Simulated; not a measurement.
# C4H6MgO2: a spread of methods and bases

Aim: run C4H6MgO2 under a spread of inputs, and see what each costs and gives.

Computed with an electronic-structure code, Gaussian basis. Level: the settings change from run to run.

## Step 1: The relaxed structure

An earlier PBE0-D4 in a triple-zeta def2 set relaxation fixed the geometry.

SMILES `[CH3][Mg-]1[O]C=CC=[O+]1`, 13 atoms, charge 0, spin multiplicity 1.

Atoms are counted from 1 here; the program's logs count them from 0.

Bond lengths: C1–Mg2 2.077 Å, C1–H8 1.095 Å, C1–H9 1.095 Å, C1–H10 1.096 Å, Mg2–O3 1.959 Å, Mg2–O7 1.959 Å, O3–C4 1.261 Å, C4–C5 1.394 Å, C4–H11 1.099 Å, C5–C6 1.394 Å, C5–H12 1.082 Å, C6–O7 1.261 Å, C6–H13 1.099 Å. Angles: Mg2–C1–H8 112.1°, Mg2–C1–H9 112.0°, Mg2–C1–H10 111.9°, H8–C1–H9 107.1°, H8–C1–H10 106.7°, H9–C1–H10 106.7°, C1–Mg2–O3 133.9°, C1–Mg2–O7 133.9°, O3–Mg2–O7 92.1°, Mg2–O3–C4 125.6°, O3–C4–C5 126.7°, O3–C4–H11 116.3°, C5–C4–H11 117.0°, C4–C5–C6 123.4°, C4–C5–H12 118.3°, C6–C5–H12 118.3°, C5–C6–O7 126.7°, C5–C6–H13 117.0° and more.

As a file:

```
C     0.02982   -1.25516    2.76719
Mg    0.00419   -0.39815    0.87504
O    -0.10315   -1.11997   -0.94267
C    -0.09802   -0.43906   -2.00365
C    -0.01845    0.94952   -2.10171
C     0.06815    1.79264   -0.99456
O     0.08782    1.44488    0.21704
H    -0.54410   -2.18701    2.80433
H    -0.39036   -0.58739    3.52653
H     1.04743   -1.49952    3.09130
H    -0.16338   -1.00300   -2.94451
H    -0.02469    1.39557   -3.08717
H     0.12515    2.87206   -1.19236
```

## Step 2: HSE06/def2-TZVP

Options: multiplicity 3, atoms shaken by 0.03 Å, D3(BJ) with three-body dispersion, relativity set to scalar.

File in.yaml:

```yaml
crystal:
  periodic: [false, false, false]
  atoms:
    - {symbol: C, position_ang: [0.049096, -1.239099, 2.739254]}
    - {symbol: Mg, position_ang: [0.002261, -0.391560, 0.846606]}
    - {symbol: O, position_ang: [-0.079888, -1.110408, -0.969111]}
    - {symbol: C, position_ang: [-0.052568, -0.440878, -2.027579]}
    - {symbol: C, position_ang: [-0.017836, 0.925245, -2.121025]}
    - {symbol: C, position_ang: [0.065609, 1.845670, -1.037964]}
    - {symbol: O, position_ang: [0.058483, 1.422755, 0.200373]}
    - {symbol: H, position_ang: [-0.566100, -2.233065, 2.807764]}
    - {symbol: H, position_ang: [-0.380478, -0.579838, 3.534173]}
    - {symbol: H, position_ang: [1.054086, -1.466051, 3.101228]}
    - {symbol: H, position_ang: [-0.185303, -1.030255, -2.921719]}
    - {symbol: H, position_ang: [-0.033337, 1.426998, -3.052075]}
    - {symbol: H, position_ang: [0.143907, 2.852003, -1.196258]}
basis:
  gaussian: {orbitals: def2-TZVP}
magnetization: {spin_polarized: true, initial_magnetization: 2}
hamiltonian: {xc: {name: HSE06}, dispersion: d3bjatm, pseudopotentials: {relativity: scalar}}
output: {forces: true}
```

Started as:

```
dft run in.yaml --threads 4 --pin off --events-out ev --progress --plain --max-ram 11315MiB
```

Output, cut to the lines that bear on the results:

```text
Functional definition: HSE06
  name "HSE06"
  cite "Heyd, Scuseria & Ernzerhof, J. Chem. Phys. 118, 8207 (2003) doi:10.1063/1.1564060"
  cite "Krukau, Vydrov, Izmaylov & Scuseria, J. Chem. Phys. 125, 224106 (2006) doi:10.1063/1.2404663"
  cite "Heyd & Scuseria, J. Chem. Phys. 120, 7274 (2004) doi:10.1063/1.1668634"
  cite "Ernzerhof & Perdew, J. Chem. Phys. 109, 3313 (1998) doi:10.1063/1.476928"
  cite "Perdew, Burke & Ernzerhof, Phys. Rev. Lett. 77, 3865 (1996) doi:10.1103/PhysRevLett.77.3865"
  parent pbe
[...]
  # The whole range is PBE's own exchange, as in plane waves. The composition of these papers is wPBEh.
[...]
1574 factors; their error is unknown
120 factors; integrals over basis functions are off by at most 8.8e-7 eV
[...]
mean field -13784.95703355 eV, -506.5878272035 hartree, gradient 1.8e-5 eV, S^2 2.008117; 3 other end points of the search recorded, 0 dependent functions left out
[...]
reference -13784.95709098 eV, -506.5878293140 hartree; 30, 28 occupied and 224, 226 virtual orbitals, 1574 factors
Total energy: -13785.15129569 eV, -506.5949662056 hartree
Relativity: scalar
Atom 0 at     0.049096    -1.239099     2.739254 Å, force    -1.370421    -1.140941     0.753519 eV/Å
Atom 1 at     0.002261    -0.391560     0.846606 Å, force     0.010876    -0.054206     0.177761 eV/Å
Atom 2 at    -0.079888    -1.110408    -0.969111 Å, force     0.092597    -0.928083     1.995773 eV/Å
Atom 3 at    -0.052568    -0.440878    -2.027579 Å, force    -0.393670    -1.703478    -1.880639 eV/Å
Atom 4 at    -0.017836     0.925245    -2.121025 Å, force     0.288144     2.233479     1.045503 eV/Å
Atom 5 at     0.065609     1.845670    -1.037964 Å, force    -0.257764    -2.741890     1.571633 eV/Å
Atom 6 at     0.058483     1.422755     0.200373 Å, force     0.040783     0.544853    -0.369702 eV/Å
Atom 7 at    -0.566100    -2.233065     2.807764 Å, force     1.094435     1.621529    -0.142164 eV/Å
Atom 8 at    -0.380478    -0.579838     3.534173 Å, force     0.143680    -0.325907    -0.569025 eV/Å
Atom 9 at     1.054086    -1.466051     3.101228 Å, force     0.133171    -0.171362    -0.076943 eV/Å
Atom 10 at    -0.185303    -1.030255    -2.921719 Å, force     0.069439     0.012768    -0.697057 eV/Å
Atom 11 at    -0.033337     1.426998    -3.052075 Å, force    -0.056333     0.003918    -1.248618 eV/Å
Atom 12 at     0.143907     2.852003    -1.196258 Å, force     0.205063     2.649320    -0.560043 eV/Å
Dipole moment:    -0.018631     0.303991    -0.799370 e Å
```

Run time: 16 s. Hardware: 4 threads of Intel Xeon Platinum 8259CL at 2.50GHz, shared host; peak memory 1.1 GiB.

Largest force 3.171 eV/Å, dipole 4.11 D, ⟨S²⟩ 2.008.

## Step 3: PBE/cc-pVTZ-DK

This run has unrestricted orbitals, atoms shaken by 0.15 Å, D3(BJ) dispersion.

File in.yaml:

```yaml
crystal:
  periodic: [false, false, false]
  atoms:
    - {symbol: C, position_ang: [0.063269, -1.331753, 2.862179]}
    - {symbol: Mg, position_ang: [-0.093077, -0.345415, 0.878887]}
    - {symbol: O, position_ang: [-0.291737, -0.978808, -0.719129]}
    - {symbol: C, position_ang: [0.072428, -0.378756, -1.914227]}
    - {symbol: C, position_ang: [-0.260556, 1.047837, -1.915699]}
    - {symbol: C, position_ang: [0.348531, 2.109226, -0.834965]}
    - {symbol: O, position_ang: [0.391083, 1.357213, 0.520232]}
    - {symbol: H, position_ang: [-0.611048, -2.115834, 2.856706]}
    - {symbol: H, position_ang: [-0.150667, -0.449919, 3.711556]}
    - {symbol: H, position_ang: [1.196341, -1.604223, 2.926172]}
    - {symbol: H, position_ang: [-0.050974, -1.400564, -2.941462]}
    - {symbol: H, position_ang: [-0.031521, 1.175227, -3.018722]}
    - {symbol: H, position_ang: [0.409907, 2.724561, -1.247711]}
basis:
  gaussian: {orbitals: cc-pVTZ-DK}
magnetization: {spin_polarized: true, initial_magnetization: 0}
hamiltonian: {xc: {name: PBE}, dispersion: d3bj}
output: {forces: true}
```

Same command.

Output, cut to the lines that bear on the results:

```text
Functional definition: PBE
  name "PBE"
  cite "Perdew, Burke & Ernzerhof, Phys. Rev. Lett. 77, 3865 (1996) doi:10.1103/PhysRevLett.77.3865"
  parent pbe
[...]
1624 factors; their error is unknown
[...]
mean field -13777.71867958 eV, -506.3218226012 hartree, gradient 1.2e-6 eV, S^2 0.000000; 6 other end points of the search recorded, 0 dependent functions left out
[...]
reference -13777.71874893 eV, -506.3218251499 hartree; 29, 29 occupied and 269, 269 virtual orbitals, 1624 factors
Total energy: -13778.00417736 eV, -506.3323144513 hartree
Relativity: scalar
Atom 0 at     0.063269    -1.331753     2.862179 Å, force     2.655970     4.437508     0.783785 eV/Å
Atom 1 at    -0.093077    -0.345415     0.878887 Å, force     0.030904    -0.875039     4.608157 eV/Å
Atom 2 at    -0.291737    -0.978808    -0.719129 Å, force     1.645514    -0.816342    -6.769953 eV/Å
Atom 3 at     0.072428    -0.378756    -1.914227 Å, force    -4.990873    -2.918988     3.587927 eV/Å
Atom 4 at    -0.260556     1.047837    -1.915699 Å, force     4.805544     0.341303    -1.077381 eV/Å
Atom 5 at     0.348531     2.109226    -0.834965 Å, force    -6.546696   -39.708992    20.155183 eV/Å
Atom 6 at     0.391083     1.357213     0.520232 Å, force     1.178123     7.165363    -5.578722 eV/Å
Atom 7 at    -0.611048    -2.115834     2.856706 Å, force    -1.283363    -1.868299     0.503712 eV/Å
Atom 8 at    -0.150667    -0.449919     3.711556 Å, force     0.383156    -2.424220    -1.962930 eV/Å
Atom 9 at     1.196341    -1.604223     2.926172 Å, force    -1.897736     0.105617     0.079723 eV/Å
Atom 10 at    -0.050974    -1.400564    -2.941462 Å, force     0.865512     3.475715     2.480691 eV/Å
Atom 11 at    -0.031521     1.175227    -3.018722 Å, force    -0.649557     1.695228     0.681650 eV/Å
Atom 12 at     0.409907     2.724561    -1.247711 Å, force     3.803503    31.391147   -17.491841 eV/Å
Dipole moment:    -0.008417     0.343231    -0.868416 e Å
```

Run time: 19 s. Hardware: 4 threads of Intel Xeon Platinum 8259CL at 2.50GHz, shared host; peak memory 1.2 GiB.

Largest force 45.010 eV/Å, dipole 4.49 D, ⟨S²⟩ 0.000.

## Step 4: revPBE/cc-pVDZ

Set apart from the defaults: a grid of angular degree 11, D4 dispersion, relativity set to scalar.

File in.yaml:

```yaml
crystal:
  periodic: [false, false, false]
  atoms:
    - {symbol: C, position_ang: [0.029818, -1.255163, 2.767189]}
    - {symbol: Mg, position_ang: [0.004189, -0.398150, 0.875043]}
    - {symbol: O, position_ang: [-0.103150, -1.119968, -0.942673]}
    - {symbol: C, position_ang: [-0.098019, -0.439061, -2.003652]}
    - {symbol: C, position_ang: [-0.018454, 0.949520, -2.101707]}
    - {symbol: C, position_ang: [0.068150, 1.792640, -0.994563]}
    - {symbol: O, position_ang: [0.087824, 1.444877, 0.217044]}
    - {symbol: H, position_ang: [-0.544101, -2.187011, 2.804333]}
    - {symbol: H, position_ang: [-0.390355, -0.587389, 3.526532]}
    - {symbol: H, position_ang: [1.047427, -1.499520, 3.091299]}
    - {symbol: H, position_ang: [-0.163382, -1.003001, -2.944511]}
    - {symbol: H, position_ang: [-0.024694, 1.395570, -3.087174]}
    - {symbol: H, position_ang: [0.125146, 2.872059, -1.192358]}
basis:
  gaussian: {orbitals: cc-pVDZ, final_grid: {core_spheres: 5, valence_spheres: 4, degree: 11}}
hamiltonian: {xc: {name: revPBE}, dispersion: d4, pseudopotentials: {relativity: scalar}}
output: {forces: true}
```

Same command.

Output, cut to the lines that bear on the results:

```text
Functional definition: revPBE
  name "revPBE"
  cite "Zhang & Yang, Phys. Rev. Lett. 80, 890 (1998) doi:10.1103/PhysRevLett.80.890"
  cite "Perdew, Burke & Ernzerhof, Phys. Rev. Lett. 77, 3865 (1996) doi:10.1103/PhysRevLett.77.3865"
[...]
1596 factors; their error is unknown
[...]
mean field -13794.69503869 eV, -506.9456922916 hartree, gradient 4.8e-5 eV, S^2 0.000000; 0 other end points of the search recorded, 0 dependent functions left out
[...]
reference -13794.69509894 eV, -506.9456945059 hartree; 29, 29 occupied and 103, 103 virtual orbitals, 1596 factors
Total energy: -13795.56003580 eV, -506.9774803494 hartree
Relativity: scalar
Atom 0 at     0.029818    -1.255163     2.767189 Å, force     0.062056     0.183842    -0.396443 eV/Å
Atom 1 at     0.004189    -0.398150     0.875043 Å, force    -0.011174    -0.181663     0.406024 eV/Å
[...]
Atom 3 at    -0.098019    -0.439061    -2.003652 Å, force    -0.009128     0.343400    -0.932078 eV/Å
Atom 4 at    -0.018454     0.949520    -2.101707 Å, force     0.002757     0.067235    -0.150152 eV/Å
Atom 5 at     0.068150     1.792640    -0.994563 Å, force     0.001238     0.473049    -0.874596 eV/Å
Atom 6 at     0.087824     1.444877     0.217044 Å, force     0.048446     0.049301     1.405476 eV/Å
Atom 7 at    -0.544101    -2.187011     2.804333 Å, force    -0.361393    -0.504918     0.032255 eV/Å
Atom 8 at    -0.390355    -0.587389     3.526532 Å, force    -0.273620     0.346527     0.427365 eV/Å
Atom 9 at     1.047427    -1.499520     3.091299 Å, force     0.585584    -0.130765     0.170717 eV/Å
Atom 10 at    -0.163382    -1.003001    -2.944511 Å, force    -0.039460    -0.426128    -0.443434 eV/Å
Atom 11 at    -0.024694     1.395570    -3.087174 Å, force    -0.005987     0.255050    -0.563925 eV/Å
Atom 12 at     0.125146     2.872059    -1.192358 Å, force     0.038219     0.614277     0.026916 eV/Å
Dipole moment:    -0.005037     0.242040    -0.534424 e Å
```

Run time: 1.1 s. Hardware: 4 threads of Intel Xeon Platinum 8259CL at 2.50GHz, shared host.

Largest force 1.408 eV/Å, dipole 2.82 D.

## Step 5: r2SCAN/def2-SVP

Changes to in.yaml since step 4:

```diff
@@ -17,4 +17,3 @@
 basis:
-  gaussian: {orbitals: cc-pVDZ, final_grid: {core_spheres: 5, valence_spheres: 4, degree: 11}}
-hamiltonian: {xc: {name: revPBE}, dispersion: d4, pseudopotentials: {relativity: scalar}}
-output: {forces: true}
+  gaussian: {orbitals: def2-SVP}
+hamiltonian: {xc: {name: r2SCAN}}
```

The command is unchanged.

Output:

```text
Functional definition: r2SCAN
  name "r2SCAN"
  cite "Furness, Kaplan, Ning, Perdew & Sun, J. Phys. Chem. Lett. 11, 8208 (2020) doi:10.1021/acs.jpclett.0c02405"
  cite "Furness, Kaplan, Ning, Perdew & Sun, J. Phys. Chem. Lett. 11, 9248 (2020) doi:10.1021/acs.jpclett.0c03077"
  parent r2scan
  parameter k0 = 0.174
  parameter k1 = 0.065
  parameter a1 = 4.9479
  exchange = r2scan_x(k0 = k0, k1 = k1, a1 = a1)
  correlation = r2scan_c
1445 factors; their error is unknown
mean field evaluation 1: about -13758.6514 eV, gradient 7.8e1 eV
mean field evaluation 2: about -13740.7890 eV, gradient 1.1e2 eV
mean field evaluation 4: about -13772.5714 eV, gradient 1.1e1 eV
mean field evaluation 8: about -13772.8726 eV, gradient 1.6e-1 eV
mean field evaluation 16: about -13772.8010 eV, gradient 1.8e-4 eV
mean field -13772.80101605 eV, -506.1411018000 hartree, gradient 4.7e-5 eV, S^2 0.000000; 0 other end points of the search recorded, 0 dependent functions left out
reference -13772.80103311 eV, -506.1411024268 hartree; 29, 29 occupied and 103, 103 virtual orbitals, 1445 factors
Total energy: -13772.80103311 eV, -506.1411024268 hartree
```

Wall time 2.2 s (4 threads of Intel Xeon Platinum 8259CL at 2.50GHz, shared host).

## Step 6: wB97/STO-3G

Set apart from the defaults: multiplicity 3, density fitting with def2-universal-jkfit, the search for lower states set to off.

Changes to in.yaml since step 5:

```diff
@@ -17,3 +17,6 @@
 basis:
-  gaussian: {orbitals: def2-SVP}
-hamiltonian: {xc: {name: r2SCAN}}
+  gaussian: {orbitals: STO-3G, fitting: {mean_field: def2-universal-jkfit}}
+magnetization: {spin_polarized: true, initial_magnetization: 2}
+hamiltonian: {xc: {name: wB97}}
+scf: {lower_state_search: off}
+output: {forces: true}
```

The command is unchanged.

Output, cut to the lines that bear on the results:

```text
Functional definition: wB97
  name "wB97"
  cite "Chai & Head-Gordon, J. Chem. Phys. 128, 084106 (2008) doi:10.1063/1.2834918"
  cite "Becke, J. Chem. Phys. 107, 8554 (1997) doi:10.1063/1.475007"
[...]
  # The coefficients of nought are those of the uniform gas.
[...]
      + integral(e_c_pw_opposite_spin*poly(b97_u_opposite, 1, cos1, cos2, cos3, cos4))
[...]
674 factors; integrals over basis functions are off by at most 6.5e-3 eV
674 factors; integrals over basis functions are off by at most 3.6e-7 eV
[...]
mean field -13606.39721797 eV, -500.0258750132 hartree, gradient 6.9e-6 eV, S^2 2.007309; 0 other end points of the search recorded, 0 dependent functions left out
[...]
reference -13606.39721061 eV, -500.0258747426 hartree; 30, 28 occupied and 15, 17 virtual orbitals, 674 factors
Total energy: -13606.39721061 eV, -500.0258747426 hartree
[...]
Atom 5 at     0.068150     1.792640    -0.994563 Å, force     0.084094     3.616226    -3.939590 eV/Å
Atom 6 at     0.087824     1.444877     0.217044 Å, force     0.043537    -2.953708     6.522526 eV/Å
Atom 7 at    -0.544101    -2.187011     2.804333 Å, force    -0.024944    -0.028864     0.058191 eV/Å
Atom 8 at    -0.390355    -0.587389     3.526532 Å, force    -0.023326    -0.020965     0.063003 eV/Å
Atom 9 at     1.047427    -1.499520     3.091299 Å, force     0.013324    -0.020265     0.044024 eV/Å
Atom 10 at    -0.163382    -1.003001    -2.944511 Å, force    -0.009428     0.017853    -0.319281 eV/Å
Atom 11 at    -0.024694     1.395570    -3.087174 Å, force    -0.004720     0.316762    -0.699742 eV/Å
Atom 12 at     0.125146     2.872059    -1.192358 Å, force     0.006234     0.228149    -0.224250 eV/Å
Dipole moment:    -0.006562     0.181799    -0.401325 e Å
Checks for a lower state left out: stability, starts, cluster_reference, orbital_swaps, neighbouring_geometries, increment
```

Wall time 2.6 s (4 threads of Intel Xeon Platinum 8259CL at 2.50GHz, shared host).

Largest force 7.160 eV/Å, dipole 2.12 D, ⟨S²⟩ 2.007.

## Step 7: HSE06/cc-pVTZ

Set apart from the defaults: density fitting with def2-universal-jkfit, finite nuclei, the search for lower states set to full.

Changes to in.yaml since step 6:

```diff
@@ -17,6 +17,4 @@
 basis:
-  gaussian: {orbitals: STO-3G, fitting: {mean_field: def2-universal-jkfit}}
-magnetization: {spin_polarized: true, initial_magnetization: 2}
-hamiltonian: {xc: {name: wB97}}
-scf: {lower_state_search: off}
-output: {forces: true}
+  gaussian: {orbitals: cc-pVTZ, fitting: {mean_field: def2-universal-jkfit}, nuclear_model: gaussian}
+hamiltonian: {xc: {name: HSE06}}
+scf: {lower_state_search: full}
```

Same command.

Output, cut to the lines that bear on the results:

```text
Functional definition: HSE06
  name "HSE06"
  cite "Heyd, Scuseria & Ernzerhof, J. Chem. Phys. 118, 8207 (2003) doi:10.1063/1.1564060"
  cite "Krukau, Vydrov, Izmaylov & Scuseria, J. Chem. Phys. 125, 224106 (2006) doi:10.1063/1.2404663"
  cite "Heyd & Scuseria, J. Chem. Phys. 120, 7274 (2004) doi:10.1063/1.1668634"
  cite "Ernzerhof & Perdew, J. Chem. Phys. 109, 3313 (1998) doi:10.1063/1.476928"
  cite "Perdew, Burke & Ernzerhof, Phys. Rev. Lett. 77, 3865 (1996) doi:10.1103/PhysRevLett.77.3865"
  parent pbe
[...]
  # The whole range is PBE's own exchange, as in plane waves. The composition of these papers is wPBEh.
[...]
674 factors; integrals over basis functions are off by at most 9.7e-1 eV
674 factors; integrals over basis functions are off by at most 2.5e-7 eV
[...]
mean field -13776.30366086 eV, -506.2698216227 hartree, gradient 3.5e-5 eV, S^2 0.000000; 1 other end points of the search recorded, 0 dependent functions left out
reference -13776.30372666 eV, -506.2698240408 hartree; 29, 29 occupied and 269, 269 virtual orbitals, 674 factors
Total energy: -13776.30372666 eV, -506.2698240408 hartree
```

Wall time 7 s (4 threads of Intel Xeon Platinum 8259CL at 2.50GHz, shared host); peak memory 1.1 GiB.

## Step 8: B3LYP5/STO-3G

This run has finite nuclei.

Changes to in.yaml since step 7:

```diff
@@ -17,4 +17,4 @@
 basis:
-  gaussian: {orbitals: cc-pVTZ, fitting: {mean_field: def2-universal-jkfit}, nuclear_model: gaussian}
-hamiltonian: {xc: {name: HSE06}}
-scf: {lower_state_search: full}
+  gaussian: {orbitals: STO-3G, nuclear_model: gaussian}
+hamiltonian: {xc: {name: B3LYP5}}
+output: {forces: true}
```

Same command.

Output, cut to the lines that bear on the results:

```text
Functional definition: B3LYP5
  name "B3LYP5"
  cite "Stephens, Devlin, Chabalowski & Frisch, J. Phys. Chem. 98, 11623 (1994) doi:10.1021/j100096a001"
  cite "Becke, Phys. Rev. A 38, 3098 (1988) doi:10.1103/PhysRevA.38.3098"
  cite "Lee, Yang & Parr, Phys. Rev. B 37, 785 (1988) doi:10.1103/PhysRevB.37.785"
  cite "Vosko, Wilk & Nusair, Can. J. Phys. 58, 1200 (1980) doi:10.1139/p80-159"
[...]
596 factors; integrals over basis functions are off by at most 2.8e-4 eV
[...]
mean field -13604.24257159 eV, -499.9466932191 hartree, gradient 2.0e-5 eV, S^2 0.000000; 0 other end points of the search recorded, 0 dependent functions left out
[...]
reference -13604.24279197 eV, -499.9467013180 hartree; 29, 29 occupied and 16, 16 virtual orbitals, 596 factors
Total energy: -13604.24279197 eV, -499.9467013180 hartree
[...]
Atom 3 at    -0.098019    -0.439061    -2.003652 Å, force    -0.006420     0.843444    -1.691822 eV/Å
Atom 4 at    -0.018454     0.949520    -2.101707 Å, force    -0.008791     0.678209    -1.498421 eV/Å
Atom 5 at     0.068150     1.792640    -0.994563 Å, force    -0.016044     0.714546    -1.750447 eV/Å
Atom 6 at     0.087824     1.444877     0.217044 Å, force     0.037518    -1.860225     4.334932 eV/Å
Atom 7 at    -0.544101    -2.187011     2.804333 Å, force    -0.100062    -0.137545     0.034494 eV/Å
Atom 8 at    -0.390355    -0.587389     3.526532 Å, force    -0.078364     0.079074     0.133414 eV/Å
Atom 9 at     1.047427    -1.499520     3.091299 Å, force     0.147386    -0.040055     0.059239 eV/Å
Atom 10 at    -0.163382    -1.003001    -2.944511 Å, force    -0.047368    -0.325887    -0.824153 eV/Å
Atom 11 at    -0.024694     1.395570    -3.087174 Å, force    -0.002905     0.183356    -0.404994 eV/Å
Atom 12 at     0.125146     2.872059    -1.192358 Å, force     0.039043     0.834573    -0.299493 eV/Å
Dipole moment:    -0.006208     0.162014    -0.357606 e Å
```

Wall time 1.1 s (4 threads of Intel Xeon Platinum 8259CL at 2.50GHz, shared host).

Largest force 4.717 eV/Å, dipole 1.89 D.

(Continued in part 2 of 2.)
